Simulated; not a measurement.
# Cu3O2 (I4/mmm): settings compared

One crystal, Cu3O2, is run at these levels: r2SCAN, PBE; tasks: relaxation of cell and atoms.

All numbers are computed with an electronic-structure code; they aren't measurements. Logs are shortened: lines on timing, memory, paths and dates and some standing lists are left out, and cuts for length are marked.

### Step 1. The structure

It takes space group I4/mmm (No. 139, tetragonal). The conventional cell has a = 4.046 Å, b = 4.046 Å, c = 7.347 Å, α = 90.00°, β = 90.00°, γ = 90.00°. Cu (site symmetry 4/mmm) has 4 O at 2.02 Å as nearest neighbours. Cu (site symmetry -4m2) has 2 O at 1.84 Å as nearest neighbours. O (site symmetry mmm) is surrounded by 4 Cu at 1.84 to 2.02 Å.

The cell comes from a database or a generator and needn't be the stable form of this composition.

### Step 2. Relaxation of cell and atoms, r2SCAN

input.yaml reads:

```yaml
crystal:
  lattice:
    - [-2.022982, 2.022982, 3.673617]
    - [2.022982, -2.022982, 3.673617]
    - [2.022982, 2.022982, -3.673617]
  atoms:
    - { symbol: Cu, position: [0.0, 0.0, 0.0] }
    - { symbol: Cu, position: [0.75, 0.25, 0.5] }
    - { symbol: Cu, position: [0.25, 0.75, 0.5] }
    - { symbol: O, position: [0.5, 0.0, 0.5] }
    - { symbol: O, position: [0.0, 0.5, 0.5] }
hamiltonian:
  xc: r2scan
  pseudopotentials: { kind: paw }
kpoints:
  mp_grid: { grid: [9, 9, 9] }
scf:
  occupations: { method: fermi_dirac, width: 0.05 }
output:
  forces: true
  stress: true
  eigenvalues: true
relax:
  f_tol: 0.01
  max_steps: 40
  cell: { stress_tol: 0.05 }
```

Potentials or basis: built-in PAW.

Launch:

```sh
dft run input.yaml --threads 2 --pin off --max-ram 5632MiB --backend cpu --events-out ev --progress --plain --runs-dir out
```

What it wrote:

```text
Warning: RAYON_NUM_THREADS=2 ignored (pool sized by the plan → 2); use --threads N
Engine: dft, aarch64-unknown-linux-gnu
Pseudopotentials: kind: paw
Pseudopotential: Cu, paw, valence charge 19, recommended cutoff 500 eV (meta_gga), Cu.paw
Pseudopotential: O, paw, valence charge 6, recommended cutoff 500 eV (meta_gga), O.paw
Functional definition: r2SCAN
  parameter k0 = 0.174
  parameter k1 = 0.065
  parameter a1 = 4.9479
  exchange = r2scan_x(k0 = k0, k1 = k1, a1 = a1)
  correlation = r2scan_c
Crystal: 5 atoms, lattice volume = 60.136 Å³
Basis set: ecut = 500 eV, 1557 PW (Γ), exchange–correlation on 144×144×144 points (64 copies of the dense FFT grid, shifted against one another)
Bands: 42, of which v1, the nominal top of the filled ones, is band 35 counted from 1 (34 counted from 0)
Symmetry: 16 space group operations
Space group: I4/mmm (ITA 139), of the structure as read, at distance tolerance 3.9e-5 Å
k-points: 75 of 729
Non-local potential: Cu, projectors of the file, l = 0: 3, l = 1: 2, l = 2: 3, l = 3: 1
Non-local potential: O, projectors of the file, l = 0: 2, l = 1: 2, l = 2: 1
PAW form: soft (Blöchl's): semilocal exchange-correlation on the pseudo side does not see the compensation charge
PAW frozen core: Cu, regenerated for the run's functional (the file was generated under x = pbe(κ = 0.804, μ = 0.2195149727645171), c = pbe(β = 0.06672455060314922))
PAW frozen core: O, regenerated for the run's functional (the file was generated under x = pbe(κ = 0.804, μ = 0.2195149727645171), c = pbe(β = 0.06672455060314922))
PAW one-centre angular grid: Cu, 590 points (default); XC on 160 Gauss nodes
PAW one-centre angular grid: O, 302 points (default); XC on 160 Gauss nodes
Initial density: superposition of atomic densities (neutral atoms: chi_scale 0, normalization atom), corrected by the library's trained network
Initial wavefunctions: pseudopotential atomic-orbital guess
Functional: x = r2scan, c = r2scan; τ floored in thin density (d = 2e-4 eV/Å³)
SCF iter   1: F=—  HF=-21027.783989 eV  |F-HF|=—  |Δ(HF+E_count)|=         —  Δρ=2.96e-2  dr2=3.11e-1  dr2_τ=1.05e-1  ethr=1.77e-3  ⟨swp⟩=6.0  Hψ=11841  notcnv=0  defer=9
preconditioner: auto → LDOS  [metal: Δε(μ)=0.028 eV  Ē_g=11.673 eV  σ=0.050 eV  W_gap=0.14  n_scr=22 (ndim 8)  ℏωp=32.1 eV  f_vac=0.089  D(μ)=1.68/eV (n_scr^D=14)  β→1.0]
SCF iter   2: F=—  HF=-21028.101250 eV  |F-HF|=—  |Δ(HF+E_count)|=   3.17e-1  Δρ=5.87e-2  dr2=1.20e0  dr2_τ=1.30e-2  ethr=4.51e-4  ⟨swp⟩=3.0  Hψ=7116  notcnv=0  defer=161  recentre
SCF iter   3: F=—  HF=-21027.763606 eV  |F-HF|=—  |Δ(HF+E_count)|=   3.38e-1  Δρ=9.90e-3  dr2=3.27e-2  dr2_τ=4.73e-4  ethr=4.51e-4  ⟨swp⟩=3.0  Hψ=6279  notcnv=0  defer=161
SCF iter   4: F=—  HF=-21027.757644 eV  |F-HF|=—  |Δ(HF+E_count)|=   5.96e-3  Δρ=2.12e-3  dr2=1.77e-3  dr2_τ=6.30e-5  ethr=4.75e-5  ⟨swp⟩=2.0  Hψ=4943  notcnv=0  defer=159
SCF iter   5: F=—  HF=-21027.757361 eV  |F-HF|=—  |Δ(HF+E_count)|=   2.83e-4  Δρ=4.37e-4  dr2=9.82e-5  dr2_τ=3.93e-6  ethr=2.56e-6  ⟨swp⟩=2.0  Hψ=3801  notcnv=0  defer=159
SCF iter   6: F=—  HF=-21027.757338 eV  |F-HF|=—  |Δ(HF+E_count)|=   2.39e-5  Δρ=2.76e-4  dr2=3.25e-5  dr2_τ=4.02e-7  ethr=1.42e-7  ⟨swp⟩=2.0  Hψ=4402  notcnv=0  defer=159
SCF iter   7: F=—  HF=-21027.757335 eV  |F-HF|=—  |Δ(HF+E_count)|=   2.97e-6  Δρ=7.81e-5  dr2=2.73e-6  dr2_τ=6.60e-8  ethr=4.71e-8  ⟨swp⟩=1.6  Hψ=3064  notcnv=0  defer=159
SCF iter   8: F=—  HF=-21027.757334 eV  |F-HF|=—  |Δ(HF+E_count)|=   1.55e-7  Δρ=1.81e-5  dr2=1.57e-7  dr2_τ=4.27e-9  ethr=3.95e-9  ⟨swp⟩=1.1  Hψ=2996  notcnv=0  defer=159
SCF iter   9: F=-21027.757334 eV  HF=-21027.757334 eV  |F-HF|=1.06e-8  |Δ(HF+E_count)|=   1.02e-8  Δρ=5.15e-6  dr2=1.22e-8  dr2_τ=3.02e-10  ethr=1.45e-10  ⟨swp⟩=8.6  Hψ=11426  notcnv=0
SCF 1 converged in 9 iterations: F = -21027.757334 eV  dr2 = 1.22e-8
relax step   1: F+E_penalty+E_count = -21027.75733437 eV  Δ(F+E_penalty+E_count) = +0.000e0 eV  max|allowed force component| = 4.163e-18 eV/Å  Δτ_max = 0.0000 Å  P = -4.645 GPa  Ω = 60.136 Å³  (9 SCF iters, dr2 threshold 1.00e-7 eV, accepted)
Crystal: 5 atoms, lattice volume = 59.110 Å³
Initial density: handed on by an earlier stage of this run
Initial wavefunctions: those handed on with the density
iter 1 solved again at ethr=1.08e-5 eV; its pass at ethr=3.10e-3 eV (dr2=7.45e-3 eV) is discarded
SCF iter   1: F=—  HF=-21027.765411 eV  |F-HF|=—  |Δ(HF+E_count)|=         —  Δρ=4.51e-3  dr2=7.48e-3  dr2_τ=1.29e-2  ethr=1.08e-5  ⟨swp⟩=1.4  Hψ=13293  notcnv=0
[... 38 lines left out ...]
SCF iter   3: F=—  HF=-21027.787940 eV  |F-HF|=—  |Δ(HF+E_count)|=   1.14e-6  Δρ=1.16e-4  dr2=4.81e-6  dr2_τ=4.58e-8  ethr=2.20e-9  ⟨swp⟩=2.0  Hψ=5762  notcnv=0
SCF iter   4: F=—  HF=-21027.787939 eV  |F-HF|=—  |Δ(HF+E_count)|=   1.56e-6  Δρ=1.65e-5  dr2=9.90e-8  dr2_τ=3.89e-8  ethr=2.20e-9  ⟨swp⟩=2.0  Hψ=5672  notcnv=0
SCF iter   5: F=—  HF=-21027.787939 eV  |F-HF|=—  |Δ(HF+E_count)|=   8.97e-9  Δρ=7.32e-6  dr2=2.44e-8  dr2_τ=7.54e-10  ethr=1.43e-10  ⟨swp⟩=1.1  Hψ=3263  notcnv=0
SCF iter   6: F=—  HF=-21027.787939 eV  |F-HF|=—  |Δ(HF+E_count)|=   4.07e-9  Δρ=1.64e-6  dr2=1.24e-9  dr2_τ=3.74e-11  ethr=3.54e-11  ⟨swp⟩=2.3  Hψ=4145  notcnv=0
SCF iter   7: F=—  HF=-21027.787939 eV  |F-HF|=—  |Δ(HF+E_count)|=  1.35e-10  Δρ=1.21e-6  dr2=6.07e-10  dr2_τ=3.35e-12  ethr=1.80e-12  ⟨swp⟩=2.0  Hψ=4598  notcnv=0
SCF iter   8: F=-21027.787939 eV  HF=-21027.787939 eV  |F-HF|=1.46e-11  |Δ(HF+E_count)|=  6.91e-11  Δρ=2.23e-7  dr2=2.09e-11  dr2_τ=6.31e-13  ethr=1.00e-12  ⟨swp⟩=3.1  Hψ=10885  notcnv=0
SCF 5 converged in 8 iterations: F = -21027.787939 eV  dr2 = 2.09e-11
relax step   5: F+E_penalty+E_count = -21027.78793884 eV  Δ(F+E_penalty+E_count) = +1.779e-3 eV  max|allowed force component| = 2.429e-18 eV/Å  Δτ_max = 0.0000 Å  P = -0.009 GPa  Ω = 57.964 Å³  stress off target by 1.11e-2 GPa  SCF on the basis re-selected at this cell (its energy is not comparable with the rows above)  (8 SCF iters)
basis re-selected at this cell: Δ(F+E_penalty+E_count) = +1.779e-3 eV, ΔP = -0.011 GPa vs the last step (what re-selecting the basis moved, of the pressure what is left beyond the Pulay correction that the steps carried, after the strain that the cell walked since its last selection, with what the two solves' SCF thresholds leave and, on support functions, any second-order correction that the steps lacked; it is no measure of the basis error at this ecutwfc). This SCF's stress stands 1.11e-2 GPa from its target on what of the cell is left free (relax.cell.stress_tol is 5.00e-2 GPa) and its largest allowed force component is 2.43e-18 eV/Å (relax.f_tol is 1.00e-2 eV/Å): within both
SCF converged after 8 iterations
Free energy (F): -21027.787939 eV
Harris-Foulkes:  -21027.787939 eV  (|F-HF|=1.46e-11)
Internal energy: -21027.773364 eV  (E = F + TS)
E sigma→0 (E₀):  -21027.780651 eV
Entropy (-TS):   -0.014575 eV (-2.915 meV/atom)
Fermi energy:    11.025186 eV
--- Per-component energies (eV) ---
  E_band       = -1444.988903
  E_kinetic    = 1245.016396
  E_local      = -15099.803379  (includes V_loc(G=0)·N_el)
  E_nonlocal   = 1290.390429
  E_hartree    = 6604.994509
  E_xc         = -393.659928
  E_vxc        = -577.342646  (∫ρ·V_xc dr)
  E_paw        = -5357.683154  (= ΣΔE_a)
  E_vpaw       = -1552.370685  (= ΣTr[D̂ρ^β])
  E_aug_tail   = 0.002613  (compensation charges beyond the density's cutoff)
  E_vtau       = 39.129478  (kinetic-family band-sum trace: ∫τ·v_τ [+ j·A + Jᵃ·Aᵃ] dr)
  E_ewald      = -9316.063643
  E_core_change = -0.967206  (= ΣΔE_core)
  E_smearing   = -0.014575  (= −TS)
  E_closure    = -0.000000  (closes the sum)
  Σ components = -21027.787939   (vs F -21027.787939, Δ=0.00e0)
--- Forces (eV/Å), atoms counted from 1 ---
  atom   1  Cu    -0.00000000     0.00000000     0.00000000
  atom   2  Cu     0.00000000     0.00000000     0.00000000
  atom   3  Cu     0.00000000     0.00000000     0.00000000
  atom   4  O      0.00000000     0.00000000     0.00000000
  atom   5  O      0.00000000     0.00000000     0.00000000
  max |Σ_I F_I| component: 5.20e-18 eV/Å
--- Stress (GPa, compression-positive) ---
       -0.011054       0.000000       0.000000
        0.000000      -0.011054       0.000000
        0.000000      -0.000000      -0.005700
  P = ⅓ Tr σ = -0.0093 GPa (-0.093 kbar)
--- Band table (eV; the first three rows and the last of 75) ---
  k-point 0: bands = ["-105.4838", "-105.1001", "-105.0981", "-61.3322", "-61.3322", "-61.2788", "-61.1060", "-61.1056", "-60.8594", "-60.8594", "-60.8441", "-60.8441", "-9.5533", "-8.2628", "4.0510", "4.9979", "4.9979", "5.6308", "6.0552", "7.6304", "7.7442", "7.7442", "7.8779", "8.3803", "8.3803", "8.5301", "8.6475", "8.8093", "8.9150", "8.9150", "9.2626", "9.4044", "10.0240", "10.0240", "11.4929", "11.7689", "16.5247", "16.5247", "18.6567", "18.7177", "22.5783", "22.7072"]
  k-point 1: bands = ["-105.4838", "-105.0999", "-105.0982", "-61.3323", "-61.3322", "-61.2787", "-61.1061", "-61.1056", "-60.8595", "-60.8575", "-60.8461", "-60.8440", "-9.4856", "-8.2972", "3.9751", "4.7950", "5.0377", "5.6337", "6.1387", "7.3353", "7.7620", "7.7979", "7.9490", "8.0074", "8.1070", "8.5870", "8.8734", "8.8950", "8.9652", "8.9924", "9.3189", "9.5974", "10.0665", "10.1431", "11.3036", "11.9566", "15.4046", "16.9997", "18.9993", "19.9141", "22.8625", "22.9255"]
  k-point 2: bands = ["-105.4838", "-105.0997", "-105.0985", "-61.3327", "-61.3322", "-61.2784", "-61.1062", "-61.1056", "-60.8598", "-60.8526", "-60.8511", "-60.8437", "-9.3078", "-8.3824", "3.7867", "4.3014", "5.0738", "5.6457", "5.9775", "7.0229", "7.7645", "7.8001", "7.9162", "8.0900", "8.1457", "8.6848", "8.7508", "8.8763", "8.9279", "9.1449", "9.1995", "10.0177", "10.1702", "10.7816", "11.0149", "12.4209", "13.8570", "17.9758", "19.7459", "20.8879", "21.2817", "23.7012"]
  k-point 74: bands = ["-105.4838", "-105.1000", "-105.0982", "-61.3324", "-61.3323", "-61.2772", "-61.1080", "-61.1053", "-60.8588", "-60.8587", "-60.8447", "-60.8446", "-9.1253", "-8.6473", "2.9140", "5.3462", "5.5785", "6.6156", "6.9168", "7.0833", "7.1436", "7.2977", "7.4291", "7.5813", "8.0260", "8.2979", "8.8082", "8.8778", "8.9738", "9.0235", "9.1446", "9.3535", "9.7879", "10.5490", "10.5818", "15.0735", "15.9791", "17.0494", "17.8964", "19.2245", "22.0429", "24.5860"]
--- Relaxed structure (4 steps of the walk, 4 accepted, 1 SCFs on fresh bases) ---
  F+E_penalty+E_count = -21027.78793884 eV   max|allowed force component| = 2.429e-18 eV/Å   (the final SCF, on the basis selected at the relaxed cell)
  cell:  # Å, volume = 57.9637 Å³
    - [-1.9947861398218483, 1.9947861398218483, 3.6416930407541988]
    - [1.9947861398218483, -1.9947861398218483, 3.6416930407541988]
    - [1.9947861398218483, 1.9947861398218483, -3.6416930407541988]
  atoms:
    - { symbol: Cu, position: [1.0115268281731811e-35, -3.212155506744798e-36, 6.903112774987013e-36] }
    - { symbol: Cu, position: [0.7499999999999999, 0.24999999999999997, 0.49999999999999994] }
    - { symbol: Cu, position: [0.24999999999999997, 0.7499999999999999, 0.49999999999999994] }
    - { symbol: O, position: [0.49999999999999994, 2.7809677250024263e-35, 0.49999999999999994] }
    - { symbol: O, position: [5.526724359942496e-35, 0.49999999999999994, 0.49999999999999994] }
```

Wall time 80 s (2 threads of Arm Neoverse V1, shared host); peak memory 0.68 GiB.

What came out:

```
Free energy                            : -21027.7879 eV
Relaxed volume                         : 11.59 Å³/atom
Relaxed cell                           : a = 4.607 Å, b = 4.607 Å, c = 4.607 Å, α = 128.68°, β = 128.68°, γ = 75.53°
Space group after relaxing (to 0.05 Å) : I4/mmm (No. 139)
Energy gained by relaxing              : 6.1 meV/atom
Ionic steps                            : 5
Pressure after relaxing                : 0.0 GPa
Band gap on the k mesh                 : none (metal or under the smearing width)
```

Step by step:
```tsv
step	energy change (eV)	largest force (eV/Å)	volume (Å³)
1	0.0000	0.0000	60.14
2	-0.0227	0.0000	59.11
3	-0.0324	0.0000	57.88
4	-0.0324	0.0000	57.96
5	-0.0306	0.0000	57.96
```

Final structure:
```
Cu O
1.0
    -1.99479    1.99479    3.64169
     1.99479   -1.99479    3.64169
     1.99479    1.99479   -3.64169
Cu O
3 2
Direct
  0.00000 0.00000 0.00000
  0.75000 0.25000 0.50000
  0.25000 0.75000 0.50000
  0.50000 0.00000 0.50000
  0.00000 0.50000 0.50000
```

Levels at points of the mesh, in eV from the Fermi level:
| k point | band 31 | band 32 | band 33 | band 34 | band 35 | band 36 | band 37 | band 38 | band 39 | band 40 |
| --- | --- | --- | --- | --- | --- | --- | --- | --- | --- | --- |
| (0.00, 0.00, 0.00) | -1.76 | -1.62 | -1.00 | -1.00 | 0.47 | 0.74 | 5.50 | 5.50 | 7.63 | 7.69 |

Caveat: the plane-wave basis is chosen anew once the cell has moved, so the energies of steps on either side of that aren't comparable; an odd number of electrons without spin polarisation forces a metal; a magnetic or distorted state may lie lower; the run has no spin polarisation; semilocal functionals often make such compounds metallic where correlation or magnetic order opens a gap, which also shifts bond lengths; the PAW data sets come from PBE, with cores solved anew for the run's functional, which leaves a small shift of forces and pressure. With open d or f shells a metallic result of r2SCAN can be an artefact of self-interaction; +U or a hybrid may open a gap.

### Step 3. Relaxation of cell and atoms, PBE

Changes to input.yaml since step 2:

```diff
@@ -12,3 +12,3 @@
 hamiltonian:
-  xc: r2scan
+  xc: pbe
   pseudopotentials: { kind: paw }
```

Potentials or basis: built-in PAW.

Launch:

```sh
dft run input.yaml --threads 2 --pin off --max-ram 5632MiB --backend cpu --events-out ev --progress --plain --runs-dir out
```

It took 44 s on 2 threads of Arm Neoverse V1, shared host; peak memory 0.45 GiB.

Results (log left out):

| Item | Value |
| --- | --- |
| Free energy | -21006.9869 eV |
| Relaxed volume | 12.14 Å³/atom |
| Relaxed cell | a = 4.663 Å, b = 4.663 Å, c = 4.663 Å, α = 128.29°, β = 128.29°, γ = 76.16° |
| Space group after relaxing (to 0.05 Å) | I4/mmm (No. 139) |
| Energy gained by relaxing | 0.3 meV/atom |
| Ionic steps | 7 |
| Pressure after relaxing | 0.0 GPa |
| Band gap on the k mesh | none (metal or under the smearing width) |

Step by step:
```
step  energy change (eV)  largest force (eV/Å)  volume (Å³)
   1              0.0000                0.0000        60.14
   2             -0.0003                0.0000        60.35
   3              0.0001                0.0000        60.66
   4              0.0001                0.0000        60.67
   5             -0.0017                0.0000        60.67
   6             -0.0016                0.0000        60.70
   7             -0.0017                0.0000        60.70
```

Final structure:
```cif
data_structure
_symmetry_space_group_name_H-M 'P 1'
_symmetry_Int_Tables_number 1
_cell_length_a 4.6625
_cell_length_b 4.6625
_cell_length_c 4.6625
_cell_angle_alpha 128.288
_cell_angle_beta 128.288
_cell_angle_gamma 76.159
_cell_volume 60.70
loop_
_atom_site_label
_atom_site_type_symbol
_atom_site_fract_x
_atom_site_fract_y
_atom_site_fract_z
_atom_site_occupancy
Cu1 Cu 0.00000 0.00000 0.00000 1
Cu2 Cu 0.75000 0.25000 0.50000 1
Cu3 Cu 0.25000 0.75000 0.50000 1
O1 O 0.50000 0.00000 0.50000 1
O2 O 0.00000 0.50000 0.50000 1
```

Levels at points of the mesh, in eV from the Fermi level:
| k point | band 33 | band 34 | band 35 | band 36 | band 37 | band 38 |
| --- | --- | --- | --- | --- | --- | --- |
| (0.00, 0.00, 0.00) | -0.75 | -0.75 | 0.39 | 0.48 | 5.15 | 5.15 |

Caveat: the plane-wave basis is chosen anew once the cell has moved, so the energies of steps on either side of that aren't comparable; the pressure holds a Pulay correction of +0.5 GPa for the finite cutoff; an odd number of electrons without spin polarisation forces a metal; a magnetic or distorted state may lie lower; the run has no spin polarisation; semilocal functionals often make such compounds metallic where correlation or magnetic order opens a gap, which also shifts bond lengths. With open d or f shells a metallic result of PBE can be an artefact of self-interaction; +U or a hybrid may open a gap.
